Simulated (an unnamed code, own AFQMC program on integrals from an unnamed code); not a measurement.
# Ge₂H₄ (singlet): quantum Monte Carlo beside coupled cluster at distance Ge1–Ge2 = 2.007 Å, 6-31G

Aim: compute Ge₂H₄ (singlet) with auxiliary-field quantum Monte Carlo on the same integrals as coupled cluster, and set the energies side by side.

Computed with the unnamed code, Gaussian basis, and an in-house AFQMC program on its integrals; all values are calculated. Level: 6-31G, frozen cores.

The runs, in order: PBE (unrestricted); r2SCAN (unrestricted); PBE0 (unrestricted); B3LYP (unrestricted); wB97M-V (unrestricted); B2PLYP (unrestricted); CCSD(T) on RHF; CCSDT(Q) on RHF; Phaseless AFQMC, CISD trial on RHF; Phaseless AFQMC, single-determinant trial on RHF; Free-projection AFQMC, CISD trial on RHF; Free-projection AFQMC, CISD trial on RHF; UHF; CCSD(T) on UHF; CCSDT(Q) on UHF; Phaseless AFQMC, CISD trial on UHF; Phaseless AFQMC, single-determinant trial on UHF; Free-projection AFQMC, CISD trial on UHF; Free-projection AFQMC, CISD trial on UHF; Phaseless AFQMC, single-determinant trial on UHF.

9 further runs of the same task are left out: 9 that didn't finish.

### Step 1. The geometry

The geometry derives from a PBE0/def2-TZVP stationary point (not a proven minimum). One bond is set to the value named and the two fragments are kept rigid. No spin-orbit coupling is included. The filled d shell of Ge may be among the frozen orbitals whatever the setting's name suggests; the logs give the count.

6 atoms, charge 0, spin multiplicity 1.

Atoms are counted from 1 here; the program's logs count them from 0.

Bond lengths: Ge1–Ge2 2.007 Å, Ge1–H3 1.541 Å, Ge1–H4 1.546 Å, Ge1–H5 1.546 Å, Ge2–H6 1.593 Å. Angles: Ge2–Ge1–H3 118.4°, Ge2–Ge1–H4 108.4°, Ge2–Ge1–H5 108.4°, H3–Ge1–H4 107.6°, H3–Ge1–H5 107.6°, H4–Ge1–H5 105.8°, Ge1–Ge2–H6 92.3°.

### Step 2. PBE (unrestricted)

The input, in.yaml:

```yaml
crystal:
  periodic: [false, false, false]
  atoms:
    - {symbol: Ge, position_ang: [0.000000, 0.011607, 0.978832]}
    - {symbol: Ge, position_ang: [0.000000, -0.030987, -1.027715]}
    - {symbol: H, position_ang: [0.000000, 1.381850, 1.682904]}
    - {symbol: H, position_ang: [1.233110, -0.772130, 1.482804]}
    - {symbol: H, position_ang: [-1.233110, -0.772130, 1.482804]}
    - {symbol: H, position_ang: [0.000000, 1.559124, -1.125624]}
basis:
  gaussian: {orbitals: 6-31G}
magnetization: {spin_polarized: true, initial_magnetization: 0}
hamiltonian: {xc: {name: PBE}}
output: {orbitals: {seedname: orbitals}}
```

Run with:

```console
> dft run in.yaml --threads 1 --pin off --events-out ev --progress --plain --max-ram 1382MiB
```

What it wrote:

```text
Functional definition: PBE
  name "PBE"
  cite "Perdew, Burke & Ernzerhof, Phys. Rev. Lett. 77, 3865 (1996) doi:10.1103/PhysRevLett.77.3865"
  parent pbe
  parameter kappa = 0.804
  parameter beta = 0.06672455060314922
  exchange = pbe_x(kappa = kappa, mu = beta*pi^2/3)
  correlation = pbe_c(beta = beta)
836 factors; their error is unknown
mean field evaluation 1: about -113060.6223 eV, gradient 1.2e1 eV
mean field evaluation 2: about -113061.0602 eV, gradient 9.1e0 eV
mean field evaluation 4: about -113061.2524 eV, gradient 4.0e-1 eV
mean field evaluation 8: about -113061.2312 eV, gradient 1.2e-2 eV
mean field evaluation 16: about -113061.2312 eV, gradient 3.0e-5 eV
mean field -113061.23122468 eV, -4154.9236118521 hartree, gradient 4.9e-6 eV, S^2 0.000000; 1 other end points of the search recorded, 0 dependent functions left out
reference -113061.23126306 eV, -4154.9236132626 hartree; 34, 34 occupied and 32, 32 virtual orbitals, 836 factors
Total energy: -113061.23126306 eV, -4154.9236132626 hartree
```

It took 5 s on 1 thread of Intel Xeon Platinum 8259CL at 2.50GHz (Skylake/Cascade Lake), shared host.

From the report: ⟨S²⟩ of the determinant 0.000 (pure singlet: 0.00).

### Step 3. r2SCAN (unrestricted)

Edit in.yaml of step 2 so:

```diff
@@ -12,3 +12,2 @@
 magnetization: {spin_polarized: true, initial_magnetization: 0}
-hamiltonian: {xc: {name: PBE}}
-output: {orbitals: {seedname: orbitals}}
+hamiltonian: {xc: {name: r2SCAN}}
```

The command is unchanged.

What it wrote, cut to the lines that bear on the results:

```text
Functional definition: r2SCAN
  name "r2SCAN"
  cite "Furness, Kaplan, Ning, Perdew & Sun, J. Phys. Chem. Lett. 11, 8208 (2020) doi:10.1021/acs.jpclett.0c02405"
  cite "Furness, Kaplan, Ning, Perdew & Sun, J. Phys. Chem. Lett. 11, 9248 (2020) doi:10.1021/acs.jpclett.0c03077"
  parent r2scan
[...]
836 factors; their error is unknown
[...]
mean field -113077.64694465 eV, -4155.5268784339 hartree, gradient 6.6e-6 eV, S^2 0.128106; 8 other end points of the search recorded, 0 dependent functions left out
reference -113077.64695931 eV, -4155.5268789728 hartree; 34, 34 occupied and 32, 32 virtual orbitals, 836 factors
Total energy: -113077.64695931 eV, -4155.5268789728 hartree
```

It took 32 s on 1 thread of Intel Xeon Platinum 8259CL at 2.50GHz (Skylake/Cascade Lake), shared host.

From the report: ⟨S²⟩ of the determinant 0.128 (pure singlet: 0.00).

### Step 4. PBE0 (unrestricted)

Edit in.yaml of step 3 so:

```diff
@@ -12,2 +12,3 @@
 magnetization: {spin_polarized: true, initial_magnetization: 0}
-hamiltonian: {xc: {name: r2SCAN}}
+hamiltonian: {xc: {name: PBE0}}
+output: {orbitals: {seedname: orbitals}}
```

The command is unchanged.

What it wrote:

```text
Functional definition: PBE0
  name "PBE0"
  cite "Adamo & Barone, J. Chem. Phys. 110, 6158 (1999) doi:10.1063/1.478522"
  cite "Perdew, Burke & Ernzerhof, Phys. Rev. Lett. 77, 3865 (1996) doi:10.1103/PhysRevLett.77.3865"
  parent pbe
  parameter a = 0.25
  parameter kappa = 0.804
  parameter beta = 0.06672455060314922
  exchange = (1 - a)*pbe_x(kappa = kappa, mu = beta*pi^2/3) + a*exact_x
  correlation = pbe_c(beta = beta)
630 factors; integrals over basis functions are off by at most 4.2e-4 eV
mean field evaluation 1: about -113064.3396 eV, gradient 7.8e0 eV
mean field evaluation 2: about -113064.5128 eV, gradient 4.7e0 eV
mean field evaluation 4: about -113064.5527 eV, gradient 1.8e-1 eV
mean field evaluation 8: about -113064.5648 eV, gradient 1.6e-3 eV
mean field evaluation 16: about -113064.5648 eV, gradient 7.5e-6 eV
mean field -113064.56484731 eV, -4155.0461202242 hartree, gradient 1.4e-6 eV, S^2 0.000000; 1 other end points of the search recorded, 0 dependent functions left out
reference -113064.56487548 eV, -4155.0461212592 hartree; 34, 34 occupied and 32, 32 virtual orbitals, 630 factors
Total energy: -113064.56487548 eV, -4155.0461212592 hartree
```

Wall time 11 s (1 thread of Intel Xeon Platinum 8259CL at 2.50GHz (Skylake/Cascade Lake), shared host).

From the report: ⟨S²⟩ of the determinant 0.000 (pure singlet: 0.00).

### Step 5. B3LYP (unrestricted)

Edit in.yaml of step 4 so:

```diff
@@ -12,3 +12,2 @@
 magnetization: {spin_polarized: true, initial_magnetization: 0}
-hamiltonian: {xc: {name: PBE0}}
-output: {orbitals: {seedname: orbitals}}
+hamiltonian: {xc: {name: B3LYP}}
```

The command is unchanged.

What it wrote, cut to the lines that bear on the results:

```text
Functional definition: B3LYP
  name "B3LYP"
  cite "Stephens, Devlin, Chabalowski & Frisch, J. Phys. Chem. 98, 11623 (1994) doi:10.1021/j100096a001"
  cite "Becke, Phys. Rev. A 38, 3098 (1988) doi:10.1103/PhysRevA.38.3098"
  cite "Lee, Yang & Parr, Phys. Rev. B 37, 785 (1988) doi:10.1103/PhysRevB.37.785"
  cite "Vosko, Wilk & Nusair, Can. J. Phys. 58, 1200 (1980) doi:10.1139/p80-159"
[...]
630 factors; integrals over basis functions are off by at most 4.2e-4 eV
[...]
mean field -113081.50701809 eV, -4155.6687335165 hartree, gradient 8.6e-6 eV, S^2 0.000000; 1 other end points of the search recorded, 0 dependent functions left out
reference -113081.50724489 eV, -4155.6687418512 hartree; 34, 34 occupied and 32, 32 virtual orbitals, 630 factors
Total energy: -113081.50724489 eV, -4155.6687418512 hartree
```

Run time: 8 s. Hardware: 1 thread of Intel Xeon Platinum 8259CL at 2.50GHz (Skylake/Cascade Lake), shared host.

From the report: ⟨S²⟩ of the determinant 0.000 (pure singlet: 0.00).

### Step 6. wB97M-V (unrestricted)

Edit in.yaml of step 5 so:

```diff
@@ -12,2 +12,3 @@
 magnetization: {spin_polarized: true, initial_magnetization: 0}
-hamiltonian: {xc: {name: B3LYP}}
+hamiltonian: {xc: {name: wB97M-V}}
+output: {orbitals: {seedname: orbitals}}
```

The command is unchanged.

What it wrote, cut to the lines that bear on the results:

```text
Functional definition: wB97M-V
  name "wB97M-V"
  cite "Mardirossian & Head-Gordon, J. Chem. Phys. 144, 214110 (2016) doi:10.1063/1.4952647"
  cite "Becke, J. Chem. Phys. 107, 8554 (1997) doi:10.1063/1.475007"
  cite "Vydrov & Van Voorhis, J. Chem. Phys. 133, 244103 (2010) doi:10.1063/1.3521275"
  # Of w^i u^j: cxij and so on, Table III.
[...]
  gx(w, u) = 1 - cx + cx01*u + cx10*w
  gss(w, u) = css00 + css04*u^4 + css10*w + css20*w^2 + css43*w^4*u^3
  gos(w, u) = cos00 + cos10*w + (cos20 + cos21*u)*w^2 + (cos60 + cos61*u)*w^6
[...]
      + integral(e_c_pw_mod_opposite_spin*gos(b97_w_opposite, b97_u_opposite)) + vv10(b, c)
630 factors; integrals over basis functions are off by at most 4.2e-4 eV
174 factors; integrals over basis functions are off by at most 2.0e-5 eV
[...]
mean field -113072.23186588 eV, -4155.3278779598 hartree, gradient 1.4e-5 eV, S^2 0.000000; 1 other end points of the search recorded, 0 dependent functions left out
reference -113072.23191130 eV, -4155.3278796286 hartree; 34, 34 occupied and 32, 32 virtual orbitals, 630 factors
Total energy: -113072.23191130 eV, -4155.3278796286 hartree
```

Run time: 27 s. Hardware: 1 thread of Intel Xeon Platinum 8259CL at 2.50GHz (Skylake/Cascade Lake), shared host; peak memory 0.35 GiB.

From the report: ⟨S²⟩ of the determinant 0.000 (pure singlet: 0.00).

### Step 7. B2PLYP (unrestricted)

Edit in.yaml of step 6 so:

```diff
@@ -12,3 +12,3 @@
 magnetization: {spin_polarized: true, initial_magnetization: 0}
-hamiltonian: {xc: {name: wB97M-V}}
-output: {orbitals: {seedname: orbitals}}
+hamiltonian: {xc: {name: B2PLYP}}
+correlation: {electrons: outside_noble_gas}
```

The command is unchanged.

What it wrote, cut to the lines that bear on the results:

```text
Functional definition: B2PLYP
  name "B2PLYP"
  cite "Grimme, J. Chem. Phys. 124, 034108 (2006) doi:10.1063/1.2148954"
  cite "Becke, Phys. Rev. A 38, 3098 (1988) doi:10.1103/PhysRevA.38.3098"
  cite "Lee, Yang & Parr, Phys. Rev. B 37, 785 (1988) doi:10.1103/PhysRevB.37.785"
[...]
630 factors; integrals over basis functions are off by at most 4.2e-4 eV
[...]
mean field -113054.23326572 eV, -4154.6664416036 hartree, gradient 2.0e-6 eV, S^2 0.074958; 4 other end points of the search recorded, 0 dependent functions left out
28 core orbitals not correlated: weight in the atoms' cores, before any rotation towards them, 0.995 or more for the frozen orbitals, at most 0.002 for the correlated occupied ones
reference -113054.23340737 eV, -4154.6664468092 hartree; 6, 6 occupied and 32, 32 virtual orbitals, 630 factors
second order -3.41411845 eV of doubles, -0.00000000 eV of singles
Total energy: -113055.15521935 eV, -4154.7003227747 hartree
```

Wall time 22 s (1 thread of Intel Xeon Platinum 8259CL at 2.50GHz (Skylake/Cascade Lake), shared host).

From the report: ⟨S²⟩ of the determinant 0.075 (pure singlet: 0.00).

### Step 8. CCSD(T) on RHF

Edit in.yaml of step 7 so:

```diff
@@ -11,4 +11,3 @@
   gaussian: {orbitals: 6-31G}
-magnetization: {spin_polarized: true, initial_magnetization: 0}
-hamiltonian: {xc: {name: B2PLYP}}
-correlation: {electrons: outside_noble_gas}
+magnetization: {spin_polarized: false}
+correlation: {method: ccsd_t, electrons: outside_noble_gas, hamiltonian_folder: ham}
```

Launched as before.

What it wrote, cut to the lines that bear on the results:

```text
Functional definition: HF
  name "HF"
  cite "Fock, Z. Phys. 61, 126 (1930) doi:10.1007/BF01340294"
  parent pbe
[...]
630 factors; integrals over basis functions are off by at most 4.2e-4 eV
[...]
mean field -112987.95057898 eV, -4152.2305977938 hartree, gradient 2.2e-6 eV, S^2 0.000000; 0 other end points of the search recorded, 0 dependent functions left out; unrestricted orbitals would lower it
28 core orbitals not correlated: weight in the atoms' cores, before any rotation towards them, 0.997 or more for the frozen orbitals, at most 0.002 for the correlated occupied ones
reference -112987.95057898 eV, -4152.2305977938 hartree; 6, 6 occupied and 32, 32 virtual orbitals, 630 factors
second order -2.65281111 eV of doubles, -0.00000000 eV of singles
cycle   1  -3.25548979 eV  change   -6.0e-1 eV  update   7.5e-2
[...]
cycle  10  -3.59022640 eV  change   -7.0e-6 eV  update   4.7e-6
perturbative correction -0.06576093 eV, -0.0024166694 hartree
Total energy: -112991.60656631 eV, -4152.3649528500 hartree
```

Wall time 3.6 s (1 thread of Intel Xeon Platinum 8259CL at 2.50GHz (Skylake/Cascade Lake), shared host).

From the report: correlation -3.6560 eV; T1 0.013; largest double amplitude 0.10.

This run also writes the integrals to the folder ham.

### Step 9. CCSDT(Q) on RHF

Edit in.yaml of step 8 so:

```diff
@@ -12,2 +12,2 @@
 magnetization: {spin_polarized: false}
-correlation: {method: ccsd_t, electrons: outside_noble_gas, hamiltonian_folder: ham}
+correlation: {method: ccsdt_q, electrons: outside_noble_gas}
```

Launched as before.

What it wrote, cut to the lines that bear on the results:

```text
Functional definition: HF
  name "HF"
  cite "Fock, Z. Phys. 61, 126 (1930) doi:10.1007/BF01340294"
  parent pbe
[...]
1156 factors; integrals over basis functions are off by at most 1.2e-7 eV
[...]
mean field -112987.95139355 eV, -4152.2306277290 hartree, gradient 3.7e-6 eV, S^2 0.000000; 0 other end points of the search recorded, 0 dependent functions left out; unrestricted orbitals would lower it
28 core orbitals not correlated: weight in the atoms' cores, before any rotation towards them, 0.997 or more for the frozen orbitals, at most 0.002 for the correlated occupied ones
reference -112987.95139355 eV, -4152.2306277290 hartree; 6, 6 occupied and 32, 32 virtual orbitals, 1156 factors
second order -2.65292770 eV of doubles, -0.00000000 eV of singles
cycle   1  -3.25557169 eV  change   -6.0e-1 eV  update   7.8e-2
[...]
cycle  14  -3.67331390 eV  change    2.5e-7 eV  update   8.1e-7
perturbative correction -0.00283421 eV, -0.0001041552 hartree
Total energy: -112991.62754166 eV, -4152.3657236802 hartree
```

Wall time 16 s (1 thread of Intel Xeon Platinum 8259CL at 2.50GHz (Skylake/Cascade Lake), shared host).

From the report: correlation -3.6761 eV; T1 0.014; largest double amplitude 0.11.

### Step 10. Phaseless AFQMC, CISD trial on RHF

It reads the integrals that the CCSD(T) run on this determinant wrote.

Run with:

```console
> afqmc ham --method phaseless --trial cisd --walkers 60 --populations 1 --least-time 40 --time-step 0.005 --steps-per-block 50 --equilibration-blocks 28 --max-blocks 300 --target-error 0.00042 --factor-cut 1e-05 --seed 6121 --release-times 0.24,0.51,0.99,1.62,2.4 --release-step 0.03 --release-every 4 --taylor-order 6
```

What it wrote:

```text
orbitals 38  electrons 6 6  factors 353 of 630
reference energy -4152.23059779 Eh
CCSD correlation -0.13193833 Eh in 11 cycles, weight of the determinant in the CISD state 0.8916
energy of the start -4152.362536 Eh
 block  time / (1/Eh)  mean weight  energy / Eh
     1     0.250  0.9991  -4152.360921
     2     0.500  1.0002  -4152.360897
     3     0.750  1.0002  -4152.361712
     4     1.000  1.0010  -4152.361665
     5     1.250  0.9994  -4152.362626
     6     1.500  0.9990  -4152.362243
     7     1.750  1.0019  -4152.362989
     8     2.000  1.0001  -4152.363323
     9     2.250  0.9987  -4152.363202
    10     2.500  0.9996  -4152.363482
    13     3.250  0.9984  -4152.365431
    17     4.250  0.9997  -4152.367748
    21     5.250  1.0004  -4152.364969
    25     6.250  1.0007  -4152.366714
    29     7.250  0.9982  -4152.365521
    33     8.250  1.0008  -4152.367059
    37     9.250  0.9996  -4152.365686
    41    10.250  1.0006  -4152.365508
    45    11.250  1.0001  -4152.364571
    49    12.250  0.9973  -4152.364763
    53    13.250  1.0000  -4152.369599
    57    14.250  1.0002  -4152.365504
    61    15.250  0.9991  -4152.362936
    65    16.250  1.0008  -4152.365154
    69    17.250  0.9993  -4152.363555
    73    18.250  0.9996  -4152.364255
    77    19.250  0.9980  -4152.365219
    81    20.250  1.0003  -4152.367375
    85    21.250  1.0008  -4152.364538
    89    22.250  1.0006  -4152.364033
    93    23.250  0.9989  -4152.367408
    97    24.250  0.9988  -4152.365673
   101    25.250  0.9991  -4152.365021
   105    26.250  1.0002  -4152.365116
   109    27.250  0.9990  -4152.363990
   113    28.250  1.0016  -4152.365062
   117    29.250  1.0013  -4152.362854
   121    30.250  1.0006  -4152.365841
   125    31.250  1.0003  -4152.365691
   129    32.250  1.0003  -4152.364328
   133    33.250  1.0013  -4152.371583
   137    34.250  1.0001  -4152.368562
   141    35.250  0.9996  -4152.366519
   145    36.250  1.0018  -4152.365474
   149    37.250  1.0011  -4152.365075
   153    38.250  1.0016  -4152.366074
   157    39.250  0.9995  -4152.367231
   161    40.250  0.9992  -4152.367604
   165    41.250  1.0006  -4152.364298
   169    42.250  1.0018  -4152.369727
   173    43.250  1.0012  -4152.366345
   177    44.250  1.0006  -4152.365413
   181    45.250  1.0019  -4152.365072
   185    46.250  0.9990  -4152.364089
blocks merged  error / Eh  count
     1  0.000117  160
     2  0.000146  80
     4  0.000176  40
     8  0.000192  20
    16  0.000222  10
released: time / (1/Eh)  energy / Eh  error  mean overlap
  0.24  -4152.365444  0.000209  0.9954
  0.51  -4152.365417  0.000203  0.9990
  0.99  -4152.365451  0.000153  1.0085
  1.62  -4152.365217  0.000178  1.0208
  2.40  -4152.365459  0.000215  1.0121
energy -4152.365613 +/- 0.000192 Eh
```

Energy -112991.6245 ± 0.0052 eV. Caveats: constraint bias not in the error.

### Step 11. Phaseless AFQMC, single-determinant trial on RHF

It reads the integrals that the CCSD(T) run on this determinant wrote.

Run with:

```console
> afqmc ham --method phaseless --trial hf --walkers 120 --populations 1 --least-time 40 --time-step 0.005 --steps-per-block 20 --equilibration-blocks 112 --max-blocks 600 --target-error 0.00126 --factor-cut 1e-05 --seed 520 --taylor-order 6
```

What it wrote:

```text
orbitals 38  electrons 6 6  factors 353 of 630
reference energy -4152.23059779 Eh
CCSD correlation -0.13193833 Eh in 11 cycles, weight of the determinant in the CISD state 0.8916
energy of the start -4152.230598 Eh
 block  time / (1/Eh)  mean weight  energy / Eh
     1     0.100  0.9988  -4152.249878
     2     0.200  1.0003  -4152.264052
     3     0.300  1.0012  -4152.278304
     4     0.400  1.0022  -4152.289931
     5     0.500  1.0003  -4152.299183
     6     0.600  1.0009  -4152.303217
     7     0.700  0.9996  -4152.311771
     8     0.800  1.0014  -4152.317704
     9     0.900  1.0006  -4152.319352
    10     1.000  1.0004  -4152.323017
    18     1.800  1.0009  -4152.338718
    35     3.500  1.0010  -4152.367357
    52     5.200  1.0002  -4152.351995
    69     6.900  1.0000  -4152.356819
    86     8.600  1.0000  -4152.366878
   103    10.300  1.0002  -4152.365374
   120    12.000  0.9994  -4152.377655
   137    13.700  1.0003  -4152.382865
   154    15.400  0.9975  -4152.369337
   171    17.100  0.9997  -4152.377148
   188    18.800  1.0002  -4152.404275
   205    20.500  0.9990  -4152.354229
   222    22.200  1.0000  -4152.360786
   239    23.900  1.0003  -4152.369951
   256    25.600  0.9997  -4152.370509
   273    27.300  1.0000  -4152.357919
   290    29.000  0.9977  -4152.376943
   307    30.700  1.0003  -4152.366306
   324    32.400  0.9991  -4152.373019
   341    34.100  1.0006  -4152.367921
   358    35.800  1.0001  -4152.355746
   375    37.500  0.9996  -4152.373275
   392    39.200  1.0012  -4152.371522
   409    40.900  1.0005  -4152.365081
   426    42.600  0.9993  -4152.379620
   443    44.300  1.0007  -4152.363566
   460    46.000  1.0005  -4152.352368
   477    47.700  0.9997  -4152.364132
   494    49.400  1.0001  -4152.367945
   511    51.100  0.9986  -4152.371206
   528    52.800  1.0008  -4152.371480
   545    54.500  0.9991  -4152.361598
   562    56.200  1.0009  -4152.363386
   579    57.900  1.0009  -4152.371558
   596    59.600  1.0004  -4152.365920
   613    61.300  1.0003  -4152.387864
   630    63.000  1.0003  -4152.380503
   647    64.700  0.9994  -4152.360910
   664    66.400  1.0001  -4152.353863
   681    68.100  0.9999  -4152.365897
   698    69.800  1.0010  -4152.366732
blocks merged  error / Eh  count
     1  0.000479  600
     2  0.000647  300
     4  0.000863  150
     8  0.001137  75
    16  0.001387  37
    32  0.001539  18
    64  0.001865  9
energy -4152.368191 +/- 0.001539 Eh
```

Hardware: 1 thread of Intel Xeon Platinum 8259CL at 2.50GHz (Skylake/Cascade Lake), shared host.

Energy -112991.6947 ± 0.0419 eV. Caveats: constraint bias not in the error. The error still grows with block length (0.0377 to 0.0508 eV), so the bar may be too small.

### Step 12. Free-projection AFQMC, CISD trial on RHF

It reads the integrals that the CCSD(T) run on this determinant wrote.

Run with:

```console
> afqmc ham --method free --trial cisd --walkers 60 --time-step 0.03 --max-blocks 80 --target-error 0.00042 --factor-cut 1e-05 --seed 4011 --times 0,0.21,0.42,0.81,1.2,1.8,2.4,3 --taylor-order 8
```

What it wrote:

```text
orbitals 38  electrons 6 6  factors 353 of 630
reference energy -4152.23059779 Eh
CCSD correlation -0.13193833 Eh in 11 cycles, weight of the determinant in the CISD state 0.8916
repeat  energy at the last time / Eh  error
    10  -4152.365234  0.000302
    20  -4152.365336  0.000287
    30  -4152.365604  0.000250
time / (1/Eh)  energy / Eh  error  mean overlap
  0.00  -4152.362775  0.000186  1.1215
  0.21  -4152.363481  0.000145  1.1359
  0.42  -4152.364302  0.000130  1.1238
  0.81  -4152.364958  0.000157  1.1184
  1.20  -4152.365197  0.000191  1.1156
  1.80  -4152.365501  0.000187  1.1183
  2.40  -4152.365888  0.000242  1.0886
  3.00  -4152.365591  0.000241  1.0864
energy -4152.365591 +/- 0.000241 Eh
```

Energy -112991.6239 ± 0.0066 eV. Caveats: remainder of the start not in the error.

[end of part 1 of 2]
